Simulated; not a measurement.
# Hf4WF: what a guessed cell relaxes into, part 3 of 3

Where does this trial cell of Hf4WF go when cell and atoms are let free?

DFT PBE, scalar-relativistic, plane waves, PAW. Earlier steps stand in the parts before.

### Step 4. Full relaxation

The end of the coarse run is made exact in the group found at a tolerance of 0.06 Å and reduced to its primitive cell.

Contents of input.yaml:

```yaml
crystal:
  lattice:
    - [0.0, 3.9819707946, 3.9819707946]
    - [3.9819707946, 0.0, 3.9819707946]
    - [3.9819707946, 3.9819707946, 0.0]
  atoms:
    - { symbol: Hf, position: [0.6219447334, 0.6219447334, 0.1341657997] }
    - { symbol: Hf, position: [0.6219447334, 0.1341657997, 0.6219447334] }
    - { symbol: Hf, position: [0.1341657997, 0.6219447334, 0.6219447334] }
    - { symbol: Hf, position: [0.6219447334, 0.6219447334, 0.6219447334] }
    - { symbol: W, position: [0.25, 0.25, 0.25] }
    - { symbol: F, position: [0.0, 0.0, 0.0] }
basis:
  ecutwfc: 420
kpoints:
  mp_grid: { grid: [8, 8, 8] }
hamiltonian:
  xc: pbe
scf:
  occupations: { method: gaussian, width: 0.1 }
output:
  forces: true
  stress: true
  eigenvalues: true
relax:
  adjacent_minimum: "off"
  f_tol: 0.01
  max_steps: 80
  cell: { stress_tol: 0.05 }
```

Launch:

```sh
dft run input.yaml --threads 1 --pin off --max-ram 2560MiB --backend cpu --events-out ev --progress --plain --runs-dir out
```

What it wrote:

```text
Warning: RAYON_NUM_THREADS=1 ignored (pool sized by the plan → 1); use --threads N
Engine: dft, aarch64-unknown-linux-gnu
Pseudopotentials: kind: paw
Pseudopotential: Hf, paw, valence charge 26, recommended cutoff 420 eV (normal), Hf.paw
Pseudopotential: W, paw, valence charge 14, recommended cutoff 420 eV (normal), W.paw
Pseudopotential: F, paw, valence charge 7, recommended cutoff 420 eV (normal), F.paw
Functional definition: PBE
  parameter kappa = 0.804
  parameter beta = 0.06672455060314922
  exchange = pbe_x(kappa = kappa, mu = beta*pi^2/3)
  correlation = pbe_c(beta = beta)
Crystal: 6 atoms, lattice volume = 126.277 Å³
Basis set: ecut = 420 eV, 2445 PW (Γ), exchange–correlation on 80×80×80 points (8 copies of the dense FFT grid, shifted against one another)
Bands: 75, of which v1, the nominal top of the filled ones, is band 63 counted from 1 (62 counted from 0)
Symmetry: 24 space group operations
Space group: F-43m (ITA 216), of the structure as read, at distance tolerance 5.0e-5 Å
k-points: 29 of 512 (time reversal used)
Non-local potential: Hf, projectors of the file, l = 0: 3, l = 1: 2, l = 2: 2, l = 3: 3
Non-local potential: W, projectors of the file, l = 0: 3, l = 1: 2, l = 2: 2, l = 3: 1
Non-local potential: F, projectors of the file, l = 0: 2, l = 1: 2, l = 2: 1
PAW form: soft (Blöchl's): semilocal exchange-correlation on the pseudo side does not see the compensation charge
PAW one-centre angular grid: Hf, 590 points (default); XC on 64 Gauss nodes
PAW one-centre angular grid: W, 590 points (default); XC on 64 Gauss nodes
PAW one-centre angular grid: F, 110 points (default); XC on 64 Gauss nodes
Initial density: superposition of atomic densities (neutral atoms: chi_scale 0, normalization atom), corrected by the library's trained network
Initial wavefunctions: pseudopotential atomic-orbital guess
Functional: x = pbe(κ = 0.804, μ = 0.2195149727645171), c = pbe(β = 0.06672455060314922)
SCF iter   1: F=—  HF=-74070.914047 eV  |F-HF|=—  |Δ(HF+E_count)|=         —  Δρ=1.69e-2  dr2=8.53e-1  ethr=1.77e-3  ⟨swp⟩=4.6  Hψ=8275  notcnv=0
preconditioner: auto → Kerker (q_TF=auto, 2.724 Å⁻¹)  [metal: Δε(μ)=0.014 eV  Ē_g=15.695 eV  σ=0.100 eV  W_gap=0.08  n_scr=50 (ndim 8)  ℏωp=34.5 eV  f_vac=0.000  D(μ)=7.77/eV (n_scr^D=64)]
SCF iter   2: F=—  HF=-74070.859773 eV  |F-HF|=—  |Δ(HF+E_count)|=   5.43e-2  Δρ=8.48e-3  dr2=2.38e-1  ethr=6.83e-4  ⟨swp⟩=1.1  Hψ=2526  notcnv=0  defer=4
SCF iter   3: F=—  HF=-74070.842232 eV  |F-HF|=—  |Δ(HF+E_count)|=   1.75e-2  Δρ=1.08e-3  dr2=1.58e-3  ethr=1.90e-4  ⟨swp⟩=1.9  Hψ=2185  notcnv=0  defer=4
SCF iter   4: F=—  HF=-74070.842514 eV  |F-HF|=—  |Δ(HF+E_count)|=   2.82e-4  Δρ=4.69e-4  dr2=2.61e-4  ethr=1.26e-6  ⟨swp⟩=2.0  Hψ=3285  notcnv=0  defer=4
SCF iter   5: F=—  HF=-74070.842479 eV  |F-HF|=—  |Δ(HF+E_count)|=   3.54e-5  Δρ=2.34e-4  dr2=9.43e-5  ethr=2.08e-7  ⟨swp⟩=2.1  Hψ=3840  notcnv=0  defer=4
SCF iter   6: F=—  HF=-74070.842433 eV  |F-HF|=—  |Δ(HF+E_count)|=   4.62e-5  Δρ=1.09e-4  dr2=2.37e-5  ethr=7.54e-8  ⟨swp⟩=2.0  Hψ=3232  notcnv=0  defer=21
SCF iter   7: F=—  HF=-74070.842433 eV  |F-HF|=—  |Δ(HF+E_count)|=   3.04e-7  Δρ=2.39e-5  dr2=1.13e-6  ethr=1.90e-8  ⟨swp⟩=2.0  Hψ=3800  notcnv=0  defer=28
SCF iter   8: F=—  HF=-74070.842432 eV  |F-HF|=—  |Δ(HF+E_count)|=   5.42e-8  Δρ=5.43e-6  dr2=5.69e-8  ethr=8.00e-11  ⟨swp⟩=8.9  Hψ=11157  notcnv=0
SCF iter   9: F=-74070.842432 eV  HF=-74070.842432 eV  |F-HF|=5.44e-9  |Δ(HF+E_count)|=   4.08e-8  Δρ=2.03e-6  dr2=9.59e-9  ethr=4.55e-11  ⟨swp⟩=5.0  Hψ=7840  notcnv=0
SCF 1 converged in 9 iterations: F = -74070.842432 eV  dr2 = 9.59e-9
relax step   1: F+E_penalty+E_count = -74070.84243241 eV  Δ(F+E_penalty+E_count) = +0.000e0 eV  max|allowed force component| = 5.457e-3 eV/Å  Δτ_max = 0.0000 Å  P = +0.446 GPa  Ω = 126.277 Å³  (9 SCF iters, dr2 threshold 1.00e-7 eV, accepted)
Crystal: 6 atoms, lattice volume = 127.742 Å³
Initial density: handed on by an earlier stage of this run
Initial wavefunctions: those handed on with the density
iter 1 solved again at ethr=7.66e-5 eV; its pass at ethr=3.10e-3 eV (dr2=9.58e-2 eV) is discarded
SCF iter   1: F=—  HF=-74070.850887 eV  |F-HF|=—  |Δ(HF+E_count)|=         —  Δρ=5.51e-3  dr2=9.82e-2  ethr=7.66e-5  ⟨swp⟩=2.0  Hψ=8338  notcnv=0
preconditioner: auto → Kerker (q_TF=auto, 2.718 Å⁻¹)  [metal: Δε(μ)=0.014 eV  Ē_g=15.634 eV  σ=0.100 eV  W_gap=0.08  n_scr=50 (ndim 8)  ℏωp=34.3 eV  f_vac=0.000  D(μ)=9.20/eV (n_scr^D=112)]
SCF iter   2: F=—  HF=-74070.844058 eV  |F-HF|=—  |Δ(HF+E_count)|=   6.83e-3  Δρ=2.76e-3  dr2=3.07e-2  ethr=7.66e-5  ⟨swp⟩=1.0  Hψ=2175  notcnv=0
SCF iter   3: F=—  HF=-74070.840692 eV  |F-HF|=—  |Δ(HF+E_count)|=   3.37e-3  Δρ=5.98e-4  dr2=1.27e-3  ethr=2.45e-5  ⟨swp⟩=1.4  Hψ=2211  notcnv=0
SCF iter   4: F=—  HF=-74070.840589 eV  |F-HF|=—  |Δ(HF+E_count)|=   1.03e-4  Δρ=3.78e-4  dr2=3.36e-4  ethr=1.01e-6  ⟨swp⟩=2.0  Hψ=3733  notcnv=0
SCF iter   5: F=—  HF=-74070.840405 eV  |F-HF|=—  |Δ(HF+E_count)|=   1.83e-4  Δρ=2.15e-4  dr2=1.26e-4  ethr=2.69e-7  ⟨swp⟩=2.0  Hψ=3332  notcnv=0
SCF iter   6: F=—  HF=-74070.840391 eV  |F-HF|=—  |Δ(HF+E_count)|=   1.40e-5  Δρ=7.28e-5  dr2=6.73e-6  ethr=1.01e-7  ⟨swp⟩=2.0  Hψ=2486  notcnv=0
SCF iter   7: F=—  HF=-74070.840391 eV  |F-HF|=—  |Δ(HF+E_count)|=   3.89e-7  Δρ=2.38e-5  dr2=6.26e-7  ethr=5.38e-9  ⟨swp⟩=2.0  Hψ=3413  notcnv=0
SCF iter   8: F=-74070.840391 eV  HF=-74070.840391 eV  |F-HF|=1.07e-7  |Δ(HF+E_count)|=   4.18e-7  Δρ=1.22e-5  dr2=1.51e-7  ethr=3.98e-10  ⟨swp⟩=5.3  Hψ=8769  notcnv=0
SCF 2 converged in 8 iterations: F = -74070.840391 eV  dr2 = 1.51e-7
relax step   2: F+E_penalty+E_count = -74070.84039137 eV  Δ(F+E_penalty+E_count) = +2.041e-3 eV  max|allowed force component| = 2.294e-2 eV/Å  Δτ_max = 0.0015 Å  P = -0.559 GPa  Ω = 127.742 Å³  energy of the carried Pulay correction = -1.334e-3 eV  (8 SCF iters, dr2 threshold 4.97e-7 eV, rejected (line search))
Crystal: 6 atoms, lattice volume = 126.914 Å³
iter 1 solved again at ethr=2.39e-5 eV; its pass at ethr=3.10e-3 eV (dr2=2.99e-2 eV) is discarded
SCF iter   1: F=—  HF=-74070.846185 eV  |F-HF|=—  |Δ(HF+E_count)|=         —  Δρ=3.13e-3  dr2=3.03e-2  ethr=2.39e-5  ⟨swp⟩=1.4  Hψ=7227  notcnv=0
preconditioner: auto → Kerker (q_TF=auto, 2.721 Å⁻¹)  [metal: Δε(μ)=0.009 eV  Ē_g=15.660 eV  σ=0.100 eV  W_gap=0.05  n_scr=50 (ndim 8)  ℏωp=34.4 eV  f_vac=0.000  D(μ)=8.45/eV (n_scr^D=88)]
SCF iter   2: F=—  HF=-74070.843994 eV  |F-HF|=—  |Δ(HF+E_count)|=   2.19e-3  Δρ=1.51e-3  dr2=8.90e-3  ethr=2.39e-5  ⟨swp⟩=1.0  Hψ=2175  notcnv=0
SCF iter   3: F=—  HF=-74070.843390 eV  |F-HF|=—  |Δ(HF+E_count)|=   6.04e-4  Δρ=5.92e-4  dr2=1.30e-3  ethr=7.12e-6  ⟨swp⟩=2.0  Hψ=2983  notcnv=0
SCF iter   4: F=—  HF=-74070.842835 eV  |F-HF|=—  |Δ(HF+E_count)|=   5.55e-4  Δρ=3.16e-4  dr2=3.51e-4  ethr=1.04e-6  ⟨swp⟩=2.0  Hψ=3076  notcnv=0
SCF iter   5: F=—  HF=-74070.842768 eV  |F-HF|=—  |Δ(HF+E_count)|=   6.66e-5  Δρ=1.89e-4  dr2=6.07e-5  ethr=2.81e-7  ⟨swp⟩=2.0  Hψ=3965  notcnv=0
SCF iter   6: F=—  HF=-74070.842731 eV  |F-HF|=—  |Δ(HF+E_count)|=   3.73e-5  Δρ=4.42e-5  dr2=4.04e-6  ethr=4.86e-8  ⟨swp⟩=2.0  Hψ=3755  notcnv=0
SCF iter   7: F=—  HF=-74070.842719 eV  |F-HF|=—  |Δ(HF+E_count)|=   1.13e-5  Δρ=1.56e-5  dr2=3.12e-7  ethr=3.23e-9  ⟨swp⟩=2.0  Hψ=3900  notcnv=0
SCF iter   8: F=—  HF=-74070.842719 eV  |F-HF|=—  |Δ(HF+E_count)|=   7.45e-8  Δρ=4.76e-6  dr2=2.62e-8  ethr=2.50e-10  ⟨swp⟩=2.0  Hψ=3733  notcnv=0
SCF iter   9: F=—  HF=-74070.842719 eV  |F-HF|=—  |Δ(HF+E_count)|=   5.65e-9  Δρ=1.10e-6  dr2=1.67e-9  ethr=2.10e-11  ⟨swp⟩=2.0  Hψ=3739  notcnv=0
SCF iter  10: F=—  HF=-74070.842719 eV  |F-HF|=—  |Δ(HF+E_count)|=  4.66e-10  Δρ=2.88e-7  dr2=8.84e-11  ethr=1.34e-12  ⟨swp⟩=2.0  Hψ=3975  notcnv=0
SCF iter  11: F=-74070.842719 eV  HF=-74070.842719 eV  |F-HF|=0.00e0  |Δ(HF+E_count)|=    0.00e0  Δρ=9.46e-8  dr2=9.66e-12  ethr=1.00e-12  ⟨swp⟩=4.2  Hψ=7838  notcnv=0
SCF 3 converged in 11 iterations: F = -74070.842719 eV  dr2 = 9.66e-12
relax step   3: F+E_penalty+E_count = -74070.84271944 eV  Δ(F+E_penalty+E_count) = -2.870e-4 eV  max|allowed force component| = 2.919e-3 eV/Å  Δτ_max = 0.0000 Å  P = -0.007 GPa  Ω = 126.914 Å³  energy of the carried Pulay correction = -5.825e-4 eV  (11 SCF iters, accepted)
Initial wavefunctions: pseudopotential atomic-orbital guess (no wavefunctions were taken with the density)
iter 1 solved again at ethr=1.23e-8 eV; its pass at ethr=3.10e-3 eV (dr2=1.54e-5 eV) is discarded
SCF iter   1: F=—  HF=-74070.843412 eV  |F-HF|=—  |Δ(HF+E_count)|=         —  Δρ=2.86e-5  dr2=1.68e-7  ethr=1.23e-8  ⟨swp⟩=3.3  Hψ=14440  notcnv=0
preconditioner: auto → Kerker (q_TF=auto, 2.721 Å⁻¹)  [metal: Δε(μ)=0.016 eV  Ē_g=15.648 eV  σ=0.100 eV  W_gap=0.09  n_scr=50 (ndim 8)  ℏωp=34.4 eV  f_vac=0.000  D(μ)=8.67/eV (n_scr^D=88)]
SCF iter   2: F=—  HF=-74070.843407 eV  |F-HF|=—  |Δ(HF+E_count)|=   4.63e-6  Δρ=1.34e-5  dr2=3.85e-8  ethr=1.34e-10  ⟨swp⟩=2.1  Hψ=3885  notcnv=0
SCF iter   3: F=—  HF=-74070.843407 eV  |F-HF|=—  |Δ(HF+E_count)|=   2.90e-8  Δρ=5.47e-6  dr2=8.21e-9  ethr=3.08e-11  ⟨swp⟩=2.0  Hψ=3373  notcnv=0
SCF iter   4: F=—  HF=-74070.843407 eV  |F-HF|=—  |Δ(HF+E_count)|=   6.72e-9  Δρ=1.34e-6  dr2=1.43e-9  ethr=6.56e-12  ⟨swp⟩=2.0  Hψ=3368  notcnv=0
SCF iter   5: F=—  HF=-74070.843407 eV  |F-HF|=—  |Δ(HF+E_count)|=  2.76e-10  Δρ=1.91e-7  dr2=7.34e-11  ethr=1.14e-12  ⟨swp⟩=2.0  Hψ=3419  notcnv=0
SCF iter   6: F=-74070.843407 eV  HF=-74070.843407 eV  |F-HF|=2.91e-11  |Δ(HF+E_count)|=  2.91e-11  Δρ=7.70e-8  dr2=8.90e-12  ethr=1.00e-12  ⟨swp⟩=5.0  Hψ=8889  notcnv=0
SCF 4 converged in 6 iterations: F = -74070.843407 eV  dr2 = 8.90e-12
relax step   4: F+E_penalty+E_count = -74070.84340746 eV  Δ(F+E_penalty+E_count) = -6.880e-4 eV  max|allowed force component| = 2.994e-3 eV/Å  Δτ_max = 0.0000 Å  P = -0.001 GPa  Ω = 126.914 Å³  stress off target by 6.35e-4 GPa  SCF on the basis re-selected at this cell (its energy is not comparable with the rows above)  (6 SCF iters)
basis re-selected at this cell: Δ(F+E_penalty+E_count) = -6.880e-4 eV, ΔP = +0.007 GPa vs the last step (what re-selecting the basis moved, of the pressure what is left beyond the Pulay correction that the steps carried, after the strain that the cell walked since its last selection, with what the two solves' SCF thresholds leave and, on support functions, any second-order correction that the steps lacked; it is no measure of the basis error at this ecutwfc). This SCF's stress stands 6.35e-4 GPa from its target on what of the cell is left free (relax.cell.stress_tol is 5.00e-2 GPa) and its largest allowed force component is 2.99e-3 eV/Å (relax.f_tol is 1.00e-2 eV/Å): within both
SCF converged after 6 iterations
Free energy (F): -74070.843407 eV
Harris-Foulkes:  -74070.843407 eV  (|F-HF|=2.91e-11)
Internal energy: -74070.800045 eV  (E = F + TS)
E sigma→0 (E₀):  -74070.821726 eV
Entropy (-TS):   -0.043362 eV (-7.227 meV/atom)
Fermi energy:    16.423550 eV
--- Per-component energies (eV) ---
  E_band       = -290.306894
  E_kinetic    = 2361.549245
  E_local      = -25455.479106  (includes V_loc(G=0)·N_el)
  E_nonlocal   = -4899.976100
  E_hartree    = 11810.702027
  E_xc         = -1546.680378
  E_vxc        = -1405.117085  (∫ρ·V_xc dr)
  E_paw        = -36477.382031  (= ΣΔE_a)
  E_vpaw       = 5487.309906  (= ΣTr[D̂ρ^β])
  E_aug_tail   = 0.001935  (compensation charges beyond the density's cutoff)
  E_ewald      = -19863.535636
  E_smearing   = -0.043362  (= −TS)
  E_closure    = 0.000000  (closes the sum)
  Σ components = -74070.843407   (vs F -74070.843407, Δ=0.00e0)
--- Forces (eV/Å), atoms counted from 1 ---
  atom   1  Hf     0.00299414     0.00299414    -0.00299414
  atom   2  Hf     0.00299414    -0.00299414     0.00299414
  atom   3  Hf    -0.00299414     0.00299414     0.00299414
  atom   4  Hf    -0.00299414    -0.00299414    -0.00299414
  atom   5  W     -0.00000000     0.00000000     0.00000000
  atom   6  F      0.00000000    -0.00000000     0.00000000
  max |Σ_I F_I| component: 2.15e-17 eV/Å
--- Stress (GPa, compression-positive) ---
       -0.000635       0.000000       0.000000
        0.000000      -0.000635       0.000000
        0.000000       0.000000      -0.000635
  P = ⅓ Tr σ = -0.0006 GPa (-0.006 kbar)
--- Band table (eV; the first three rows and the last of 29) ---
  k-point 0: bands = ["-57.5972", "-45.1903", "-45.0070", "-45.0070", "-45.0070", "-21.7324", "-21.7324", "-21.7324", "-15.1182", "-14.3041", "-14.3041", "-14.3041", "-14.0553", "-14.0553", "-13.3836", "-13.3836", "-13.3836", "-13.1115", "-13.1115", "-13.1115", "-5.8490", "4.8692", "4.8884", "4.8884", "4.8884", "4.8962", "4.8962", "4.9137", "4.9201", "4.9201", "4.9201", "4.9262", "4.9262", "4.9262", "4.9627", "4.9627", "4.9627", "4.9678", "4.9945", "4.9945", "5.0068", "5.0068", "5.0068", "5.0156", "5.0156", "5.0156", "5.0540", "5.0540", "5.0540", "9.9927", "12.1373", "12.1373", "12.1373", "12.5248", "13.7902", "13.7902", "13.7902", "15.5085", "15.5085", "15.6029", "15.6029", "15.6029", "16.6718", "16.6718", "16.7652", "16.7652", "16.7652", "19.9259", "20.6883", "20.6883", "20.6883", "21.0874", "21.0874", "21.0874", "21.5223"]
  k-point 1: bands = ["-57.5972", "-45.1857", "-45.0118", "-45.0070", "-45.0070", "-21.7325", "-21.7325", "-21.7324", "-15.0771", "-14.2929", "-14.2850", "-14.2850", "-14.0454", "-14.0454", "-13.4079", "-13.4079", "-13.3836", "-13.1784", "-13.1204", "-13.1204", "-5.8484", "4.8722", "4.8890", "4.8915", "4.8915", "4.8980", "4.8980", "4.9147", "4.9194", "4.9217", "4.9217", "4.9262", "4.9262", "4.9277", "4.9604", "4.9625", "4.9625", "4.9669", "4.9927", "4.9927", "5.0044", "5.0044", "5.0063", "5.0101", "5.0154", "5.0154", "5.0481", "5.0481", "5.0540", "10.1266", "12.1069", "12.1499", "12.1499", "12.7178", "13.8677", "13.8763", "13.8763", "15.3974", "15.4192", "15.4192", "15.7587", "15.7587", "16.6633", "16.6633", "16.7264", "16.8608", "16.8608", "19.6776", "20.2175", "20.3640", "20.3640", "20.9421", "20.9421", "21.0404", "21.4010"]
  k-point 2: bands = ["-57.5972", "-45.1731", "-45.0248", "-45.0070", "-45.0070", "-21.7325", "-21.7325", "-21.7321", "-14.9713", "-14.2505", "-14.2411", "-14.2411", "-14.0072", "-14.0072", "-13.4826", "-13.4826", "-13.3835", "-13.3612", "-13.1376", "-13.1376", "-5.8470", "4.8793", "4.8919", "4.8993", "4.8993", "4.9025", "4.9025", "4.9158", "4.9198", "4.9265", "4.9265", "4.9279", "4.9279", "4.9318", "4.9544", "4.9618", "4.9618", "4.9641", "4.9849", "4.9849", "4.9958", "5.0007", "5.0007", "5.0049", "5.0151", "5.0151", "5.0328", "5.0328", "5.0540", "10.4676", "12.1805", "12.1805", "12.2006", "12.9953", "14.0859", "14.0859", "14.1286", "15.0090", "15.3388", "15.3388", "16.0440", "16.0440", "16.5429", "16.6334", "16.6334", "17.1670", "17.1670", "18.8372", "19.5497", "19.6977", "19.6977", "20.4261", "20.4261", "20.9319", "21.3248"]
  k-point 28: bands = ["-57.5972", "-45.1251", "-45.0736", "-45.0070", "-45.0070", "-21.7325", "-21.7324", "-21.7319", "-14.5317", "-14.3235", "-14.1107", "-14.0506", "-13.9191", "-13.8632", "-13.7280", "-13.7222", "-13.5217", "-13.5160", "-13.2738", "-13.2699", "-5.8440", "4.9070", "4.9095", "4.9129", "4.9160", "4.9162", "4.9167", "4.9226", "4.9297", "4.9305", "4.9353", "4.9378", "4.9405", "4.9419", "4.9485", "4.9495", "4.9530", "4.9571", "4.9618", "4.9707", "4.9723", "4.9749", "4.9923", "4.9958", "4.9959", "5.0137", "5.0141", "5.0174", "5.0184", "11.8117", "11.8956", "12.0440", "13.3591", "13.4904", "13.6127", "14.7450", "15.0972", "15.1591", "15.3574", "15.5238", "15.5745", "16.2365", "16.2554", "16.8351", "16.9668", "17.2546", "17.5065", "17.9827", "18.0449", "18.2401", "18.7627", "19.4412", "19.5487", "19.6483", "20.6090"]
--- Relaxed structure (3 steps of the walk, 2 accepted, 1 SCFs on fresh bases) ---
  F+E_penalty+E_count = -74070.84340746 eV   max|allowed force component| = 2.994e-3 eV/Å   (the final SCF, on the basis selected at the relaxed cell)
  cell:  # Å, volume = 126.9144 Å³
    - [-9.681206862501623e-34, 3.9886597656087597, 3.9886597656087597]
    - [3.9886597656087597, -1.579565330197633e-33, 3.9886597656087597]
    - [3.9886597656087597, 3.9886597656087597, -2.038148813158236e-33]
  atoms:
    - { symbol: Hf, position: [0.6219465592401058, 0.6219465592401058, 0.134160322279683] }
    - { symbol: Hf, position: [0.6219465592401058, 0.134160322279683, 0.6219465592401059] }
    - { symbol: Hf, position: [0.134160322279683, 0.6219465592401058, 0.6219465592401059] }
    - { symbol: Hf, position: [0.6219465592401058, 0.6219465592401058, 0.6219465592401058] }
    - { symbol: W, position: [0.25000000000000006, 0.25000000000000006, 0.25000000000000006] }
    - { symbol: F, position: [1.9661369339071674e-17, 1.9660022131300453e-17, 1.965945488592309e-17] }
```

Wall time 4 min (1 thread of Arm Neoverse N1, shared host); peak memory 0.52 GiB.

The steps of the relaxation:

```
step  E - E(step 1) (eV/cell)  largest force component (eV/Å)  pressure (GPa)  volume (Å³)
   1                   0.0000                          0.0055            0.45       126.28
   2                   0.0020                          0.0229           -0.56       127.74
   3                  -0.0003                          0.0029           -0.01       126.91
   4                  -0.0010                          0.0030            0.00       126.91
```

Step 1 is the start. Step 4 repeats the geometry before it on a plane-wave basis chosen anew for that cell, so its energy need not be comparable with the rows above. Step 2 was tried and not accepted.

Lengths and angles in the start's conventional setting:

|  | before | after | change |
| --- | --- | --- | --- |
| a (Å) | 7.964 | 7.977 | +0.2 % |
| b (Å) | 7.964 | 7.977 | +0.2 % |
| c (Å) | 7.964 | 7.977 | +0.2 % |
| volume (Å³/atom) | 21.05 | 21.15 | +0.5 % |
| shortest distance (Å) | 2.747 | 2.752 | +0.2 % |
| space group (0.01 Å) | F-43m | F-43m | same |

The run keeps the 24 symmetry operations of the start, so it could not have lowered the symmetry.

### Step 5. Outcome

The summary covers parts 1 to 3. Changes of volume or cell count from the first structure of part 1.

```
                                                              quantity                                                                      value
                                symmetry at the end (tolerance 0.05 Å)                                                space group F-43m (No. 216)
                                                     conventional cell  a = 7.977 Å, b = 7.977 Å, c = 7.977 Å, α = 90.00°, β = 90.00°, γ = 90.00°
                                                                volume                                                              21.15 Å³/atom
energy over the elements (uncorrected; H, N, O, F and Cl as molecules)                                                              +0.84 eV/atom
                                                       gap on the mesh                                                               none (metal)
```

**Reading.** The space group F-43m (No. 216) is kept, and the volume per atom grows by 30.7 % from the first guess. With a positive formation energy it can't be a ground state. No finished test with a distortion of lower symmetry is shown, so the end may be a saddle point. Spin-orbit coupling is left out for Hf, W. Other magnetic orders were not searched.
